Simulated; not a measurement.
# FeCo3: convergence and cost, part 3 of 4

Aim, for FeCo3: sweep the ratio of density to wavefunction cutoff, then make a cell with atoms moved and axes strained at random.

DFT PBEsol, scalar-relativistic, plane waves, PAW. Earlier steps stand in the parts before.

**5. Ratio of density to wavefunction cutoff set to 9**

input.yaml

```yaml
crystal:
  lattice:
    - [2.46601, 0.0, 0.0]
    - [0.0, 2.46601, 0.0]
    - [0.0, 0.0, 7.063459]
  atoms:
    - { symbol: Fe, position: [0.0, 0.0, 0.0], spin: 2.67 }
    - { symbol: Co, position: [0.5, 0.5, 0.745404], spin: 1.82 }
    - { symbol: Co, position: [0.0, 0.0, 0.5], spin: 1.9 }
    - { symbol: Co, position: [0.5, 0.5, 0.254596], spin: 1.82 }
basis:
  ecutwfc: 420
  ecutrho_ratio: 9
kpoints:
  mp_grid: { grid: [16, 16, 6] }
hamiltonian:
  xc: pbesol
scf:
  occupations: { method: gaussian, width: 0.1 }
output:
  forces: true
  stress: true
  eigenvalues: true
  populations: true
magnetization:
  spin_polarized: true
```

Run with:

```sh
dft run input.yaml --threads 1 --pin off --max-ram 2560MiB --backend cpu --events-out ev --progress --plain --runs-dir out
```

The program printed:

```text
Warning: RAYON_NUM_THREADS=1 ignored (pool sized by the plan → 1); use --threads N
Engine: dft, x86_64-unknown-linux-gnu
Pseudopotentials: kind: paw
Pseudopotential: Fe, paw, valence charge 16, recommended cutoff 420 eV (normal), Fe.paw
Pseudopotential: Co, paw, valence charge 17, recommended cutoff 420 eV (normal), Co.paw
Functional definition: PBEsol
  exchange = pbesol_x
  correlation = pbesol_c
Crystal: 4 atoms, lattice volume = 42.954 Å³
Basis set: ecut = 420 eV, 807 PW (Γ), exchange–correlation on 50×50×144 points (8 copies of the dense FFT grid, shifted against one another)
Bands: 46, of which v1, the nominal top of the filled ones, is band 34 counted from 1 (33 counted from 0)
Symmetry: 16 space group operations
Space group: P4/mmm (ITA 123), of the structure as read, at distance tolerance 3.5e-5 Å
Magnetic group: BNS 123.339 (UNI 999), of the structure as read, at distance tolerance 3.5e-5 Å
k-points: 180 of 1536
Non-local potential: Fe, projectors of the file, l = 0: 3, l = 1: 2, l = 2: 3, l = 3: 1
Non-local potential: Co, projectors of the file, l = 0: 3, l = 1: 2, l = 2: 3, l = 3: 1
PAW form: soft (Blöchl's): semilocal exchange-correlation on the pseudo side does not see the compensation charge
PAW frozen core: Fe, regenerated for the run's functional, and the local potential with it (the file was generated under x = pbe(κ = 0.804, μ = 0.2195149727645171), c = pbe(β = 0.06672455060314922))
PAW frozen core: Co, regenerated for the run's functional, and the local potential with it (the file was generated under x = pbe(κ = 0.804, μ = 0.2195149727645171), c = pbe(β = 0.06672455060314922))
PAW one-centre angular grid: Fe, 590 points (default); XC on 64 Gauss nodes
PAW one-centre angular grid: Co, 590 points (default); XC on 64 Gauss nodes
Initial density: superposition of atomic densities (chi_scale 0.1, normalization cell)
Starting moments: Σ|m| = 8.21 μB on 4 of 4 sites
Initial wavefunctions: pseudopotential atomic-orbital guess
Functional: x = pbesol(κ = 0.804, μ = 0.12345679012345678), c = pbesol(β = 0.046)
SCF iter   1: F=—  HF=-19727.392213 eV  |F-HF|=—  |Δ(HF+E_count)|=         —  Δρ=9.06e-2 (↑8.23e-2 ↓9.06e-2)  dr2=6.69e0  dr2_m=3.59e-1  M=6.994 μB ∫|m|=7.172 μB  β_m=0.30  ethr=3.10e-3  ⟨swp⟩=5.6  Hψ=53552  notcnv=0  defer=309
Mixer restart at iter 1: flushing history
preconditioner: auto → Kerker (q_TF=auto, 2.938 Å⁻¹)  [metal: Δε(μ)=0.002 eV  Ē_g=9.038 eV  σ=0.100 eV  W_gap=0.01  n_scr=18 (ndim 8)  ℏωp=33.5 eV  f_vac=0.000  D(μ)=5.55/eV (n_scr^D=74)]
spin=Collinear: Kerker preconditioning applied to the charge; magnetization (m = ρ↑ − ρ↓) channel mixes plain (no charge-response kernel on spin).
SCF iter   2: F=—  HF=-19725.075587 eV  |F-HF|=—  |Δ(HF+E_count)|=    2.32e0  Δρ=4.43e-2 (↑1.48e-2 ↓4.43e-2)  dr2=5.13e-1  dr2_m=2.76e-1  M=7.492 μB ∫|m|=7.739 μB  β_m=0.35  ethr=3.10e-3  ⟨swp⟩=2.2  Hψ=27828  notcnv=0  defer=1639
SCF iter   3: F=—  HF=-19726.080348 eV  |F-HF|=—  |Δ(HF+E_count)|=    1.00e0  Δρ=2.08e-2 (↑2.08e-2 ↓1.69e-2)  dr2=3.65e-2  dr2_m=1.18e-1  M=7.469 μB ∫|m|=7.786 μB  β_m=0.55  ethr=7.66e-4  ⟨swp⟩=2.0  Hψ=20001  notcnv=0  defer=1639
SCF iter   4: F=—  HF=-19727.300674 eV  |F-HF|=—  |Δ(HF+E_count)|=    1.22e0  Δρ=1.92e-2 (↑1.92e-2 ↓1.02e-2)  dr2=1.35e-1  dr2_m=3.46e-2  M=7.369 μB ∫|m|=7.762 μB  β_m=0.78  ethr=5.45e-5  ⟨swp⟩=2.0  Hψ=31670  notcnv=0  defer=1637
SCF iter   5: F=—  HF=-19727.680708 eV  |F-HF|=—  |Δ(HF+E_count)|=   3.80e-1  Δρ=1.40e-2 (↑1.40e-2 ↓3.61e-3)  dr2=6.99e-2  dr2_m=1.58e-2  M=7.322 μB ∫|m|=7.763 μB  β_m=0.67  ethr=5.45e-5  ⟨swp⟩=2.0  Hψ=31844  notcnv=0  defer=1637
SCF iter   6: F=—  HF=-19727.689616 eV  |F-HF|=—  |Δ(HF+E_count)|=   8.91e-3  Δρ=5.17e-3 (↑5.17e-3 ↓2.06e-3)  dr2=1.35e-2  dr2_m=2.62e-3  M=7.281 μB ∫|m|=7.728 μB  β_m=0.73  ethr=5.45e-5  ⟨swp⟩=2.0  Hψ=28939  notcnv=0  defer=1650
SCF iter   7: F=—  HF=-19727.691123 eV  |F-HF|=—  |Δ(HF+E_count)|=   1.51e-3  Δρ=1.56e-3 (↑1.56e-3 ↓1.28e-3)  dr2=1.01e-3  dr2_m=5.25e-4  M=7.279 μB ∫|m|=7.732 μB  β_m=0.77  ethr=2.01e-5  ⟨swp⟩=2.1  Hψ=21452  notcnv=0  defer=1651
SCF iter   8: F=—  HF=-19727.691857 eV  |F-HF|=—  |Δ(HF+E_count)|=   7.33e-4  Δρ=7.99e-4 (↑7.99e-4 ↓6.20e-4)  dr2=7.91e-4  dr2_m=6.52e-5  M=7.278 μB ∫|m|=7.736 μB  β_m=0.89  ethr=1.50e-6  ⟨swp⟩=2.2  Hψ=20788  notcnv=0  defer=1651
SCF iter   9: F=—  HF=-19727.691881 eV  |F-HF|=—  |Δ(HF+E_count)|=   2.45e-5  Δρ=6.84e-4 (↑5.75e-4 ↓6.84e-4)  dr2=3.44e-4  dr2_m=1.48e-5  M=7.275 μB ∫|m|=7.734 μB  β_m=0.70  ethr=1.18e-6  ⟨swp⟩=2.0  Hψ=21974  notcnv=0  defer=1651
SCF iter  10: F=—  HF=-19727.691810 eV  |F-HF|=—  |Δ(HF+E_count)|=   7.13e-5  Δρ=2.54e-4 (↑2.54e-4 ↓2.44e-4)  dr2=5.87e-5  dr2_m=3.68e-6  M=7.273 μB ∫|m|=7.733 μB  β_m=0.78  ethr=5.14e-7  ⟨swp⟩=2.0  Hψ=26330  notcnv=0  defer=1651
SCF iter  11: F=—  HF=-19727.691830 eV  |F-HF|=—  |Δ(HF+E_count)|=   2.05e-5  Δρ=1.40e-4 (↑6.60e-5 ↓1.40e-4)  dr2=1.47e-5  dr2_m=8.98e-7  M=7.274 μB ∫|m|=7.733 μB  β_m=0.89  ethr=8.76e-8  ⟨swp⟩=2.0  Hψ=21034  notcnv=0  defer=1651
SCF iter  12: F=—  HF=-19727.691834 eV  |F-HF|=—  |Δ(HF+E_count)|=   3.54e-6  Δρ=4.23e-5 (↑2.09e-5 ↓4.23e-5)  dr2=1.26e-6  dr2_m=9.73e-8  M=7.274 μB ∫|m|=7.733 μB  β_m=0.94  ethr=2.19e-8  ⟨swp⟩=1.8  Hψ=19501  notcnv=0  defer=1651
SCF iter  13: F=—  HF=-19727.691834 eV  |F-HF|=—  |Δ(HF+E_count)|=   1.35e-7  Δρ=2.07e-5 (↑2.07e-5 ↓2.07e-5)  dr2=3.55e-7  dr2_m=2.79e-8  M=7.275 μB ∫|m|=7.734 μB  β_m=0.89  ethr=1.88e-9  ⟨swp⟩=2.2  Hψ=24913  notcnv=0  defer=1651
SCF iter  14: F=—  HF=-19727.691834 eV  |F-HF|=—  |Δ(HF+E_count)|=   7.16e-8  Δρ=1.60e-5 (↑6.49e-6 ↓1.60e-5)  dr2=1.45e-7  dr2_m=1.44e-8  M=7.274 μB ∫|m|=7.734 μB  β_m=0.95  ethr=5.30e-10  ⟨swp⟩=2.1  Hψ=22020  notcnv=0  defer=1651
SCF iter  15: F=—  HF=-19727.691834 eV  |F-HF|=—  |Δ(HF+E_count)|=   1.04e-8  Δρ=1.11e-5 (↑1.11e-5 ↓9.04e-6)  dr2=1.23e-7  dr2_m=7.46e-9  M=7.275 μB ∫|m|=7.734 μB  β_m=0.81  ethr=2.16e-10  ⟨swp⟩=2.0  Hψ=23874  notcnv=0  defer=1651
SCF iter  16: F=—  HF=-19727.691834 eV  |F-HF|=—  |Δ(HF+E_count)|=   1.52e-8  Δρ=1.83e-6 (↑1.83e-6 ↓1.37e-6)  dr2=1.62e-9  dr2_m=3.39e-10  M=7.275 μB ∫|m|=7.734 μB  β_m=0.85  ethr=1.84e-10  ⟨swp⟩=2.0  Hψ=19874  notcnv=0  defer=1651
SCF iter  17: F=-19727.691834 eV  HF=-19727.691834 eV  |F-HF|=9.14e-9  |Δ(HF+E_count)|=   1.02e-9  Δρ=4.23e-6 (↑9.99e-7 ↓4.23e-6)  dr2=1.03e-8  dr2_m=1.10e-9  M=7.275 μB ∫|m|=7.734 μB  ethr=2.41e-12  ⟨swp⟩=5.8  Hψ=63035  notcnv=0
SCF 1 converged in 17 iterations: F = -19727.691834 eV  dr2 = 1.03e-8
SCF converged after 17 iterations
Magnetization: 7.2745 μB (37.1373 up, 29.8627 down)
Absolute magnetization: 7.7352 μB (∫|ρ↑−ρ↓|, with the PAW one-centre terms)
Spin contamination: 0.1023 ħ² per cell (⟨S²⟩ above its minimum at these occupations)
Per-site moments (μB) at R_I (Å): [(2.4259749750374393, 1.0172291249999998), (1.658493470566704, 1.014220151917746), (1.7252154880747934, 1.014220151917746), (1.658493470566704, 1.014220151917746)]
Free energy (F): -19727.691834 eV
Harris-Foulkes:  -19727.691834 eV  (|F-HF|=9.14e-9)
Internal energy: -19727.670493 eV  (E = F + TS)
E sigma→0 (E₀):  -19727.681164 eV
Entropy (-TS):   -0.021341 eV (-5.335 meV/atom)
Fermi energy:    19.044709 eV
--- Per-component energies (eV) ---
  E_band       = -916.692725
  E_kinetic    = 1714.234245
  E_local      = -10485.358356  (includes V_loc(G=0)·N_el)
  E_nonlocal   = 1587.078537
  E_hartree    = 4395.956964
  E_xc         = -591.214844
  E_vxc        = -766.092545  (∫ρ·V_xc dr)
  E_paw        = -5782.807858  (= ΣΔE_a)
  E_vpaw       = -1758.470294  (= ΣTr[D̂ρ^β])
  E_aug_tail   = -0.000085  (compensation charges beyond the density's cutoff)
  E_ewald      = -10566.303556
  E_core_change = 0.744459  (= ΣΔE_core)
  E_smearing   = -0.021341  (= −TS)
  E_closure    = 0.000000  (closes the sum)
  Σ components = -19727.691834   (vs F -19727.691834, Δ=0.00e0)
--- Forces (eV/Å), atoms counted from 1 ---
  atom   1  Fe    -0.00000000    -0.00000000     0.00000000
  atom   2  Co     0.00000000     0.00000000    -0.16220368
  atom   3  Co    -0.00000000     0.00000000     0.00000000
  atom   4  Co     0.00000000     0.00000000     0.16220368
  max |Σ_I F_I| component: 2.78e-17 eV/Å
--- Stress (GPa, compression-positive) ---
       -2.505794       0.000000       0.000000
        0.000000      -2.505794       0.000000
        0.000000       0.000000      -2.882385
  P = ⅓ Tr σ = -2.6313 GPa (-26.313 kbar)
--- Band table (eV; the first three rows and the last of 360) ---
  k-point 0 ↑: bands = ["-76.8311", "-76.6777", "-76.6720", "-68.8756", "-40.3003", "-40.1222", "-40.1222", "-40.0524", "-39.9931", "-39.9828", "-39.9828", "-39.9666", "-39.9666", "-35.0830", "-34.8827", "-34.8827", "9.8598", "12.6735", "12.6957", "13.6386", "14.3317", "15.2973", "15.3067", "16.3601", "16.4134", "16.4134", "16.8043", "16.8220", "17.4023", "17.4023", "17.4759", "17.4759", "17.4837", "17.5112", "17.9107", "18.0219", "18.4378", "18.7888", "18.7888", "21.3162", "28.6540", "34.0932", "34.0932", "38.5085", "38.5346", "38.5346"]
  k-point 1 ↑: bands = ["-76.8311", "-76.6777", "-76.6720", "-68.8756", "-40.3002", "-40.1222", "-40.1222", "-40.0528", "-39.9928", "-39.9829", "-39.9829", "-39.9665", "-39.9665", "-35.0830", "-34.8827", "-34.8827", "9.9512", "11.9688", "13.2782", "13.6577", "14.3610", "15.0492", "15.5633", "16.3221", "16.4406", "16.4406", "16.8458", "17.0489", "17.1604", "17.1604", "17.4478", "17.5195", "17.7410", "17.7410", "17.8618", "18.0717", "18.4288", "18.7359", "18.7359", "20.8715", "29.2325", "34.2380", "34.2380", "36.6274", "37.3627", "37.3627"]
  k-point 2 ↑: bands = ["-76.8311", "-76.6778", "-76.6719", "-68.8756", "-40.3001", "-40.1222", "-40.1222", "-40.0537", "-39.9921", "-39.9831", "-39.9831", "-39.9664", "-39.9664", "-35.0830", "-34.8827", "-34.8827", "10.2197", "11.2779", "13.6057", "13.7079", "14.4440", "14.8259", "15.8136", "16.2118", "16.5166", "16.5166", "16.9303", "16.9303", "16.9984", "17.3428", "17.5390", "17.6855", "17.7968", "18.0378", "18.0378", "18.1387", "18.4072", "18.5886", "18.5886", "19.8500", "30.6620", "34.5599", "34.6603", "34.6603", "36.2768", "36.2768"]
  k-point 179 ↓: bands = ["-74.6946", "-74.6236", "-74.6235", "-65.9859", "-38.3053", "-38.3053", "-38.1884", "-38.1884", "-38.1545", "-38.1317", "-38.1317", "-38.0674", "-38.0667", "-32.4140", "-32.4140", "-32.2173", "15.2033", "15.2788", "15.4297", "15.6642", "15.8633", "15.8633", "16.1759", "16.1759", "18.6769", "18.6769", "18.8996", "18.8996", "19.8571", "19.8663", "20.0412", "20.4696", "20.5211", "20.5215", "20.7803", "21.6748", "24.2931", "24.2931", "24.4033", "24.4033", "29.8670", "29.9142", "30.2807", "30.4392", "31.5236", "31.5236"]
--- Löwdin populations: 4 sites ---
  site symbol       q [e]    m [muB]
     0     Fe     15.7937     2.4864
     1     Co     16.7671     1.6534
     2     Co     16.7715     1.7137
     3     Co     16.7671     1.6534
  spilling = 0.013440 (of n_electrons = 67.000000)
```

It took 40 s on 1 thread of Intel Xeon 6975P-C (Granite Rapids), shared host; peak memory 0.91 GiB.

Read-out: -4931.9203 eV/atom at zero smearing, pressure -2.63 GPa, largest force 0.162 eV/Å and no gap on the mesh. Site moments in spheres: Fe +2.43, Co +1.66 (×2), Co +1.73 μB; cell moment 7.27 μB.

**6. Summary: the ratio of density to wavefunction cutoff**

Energies are per atom, extrapolated to zero smearing, and count from the run at 9. Pressure is positive in compression.

```csv
ratio,ΔE (meV/atom),pressure (GPa),largest change of a force component (eV/Å),cell moment (μB),SCF cycles,CPU time
2,-8.77,-1.76,0.001,7.27,17,63 s
3,-0.23,-2.61,0.001,7.27,17,64 s
9,0.00,-2.63,0.000,7.27,17,40 s
```

CPU times come from a shared host, so they are rough.

(Part 3 of 4 ends here.)
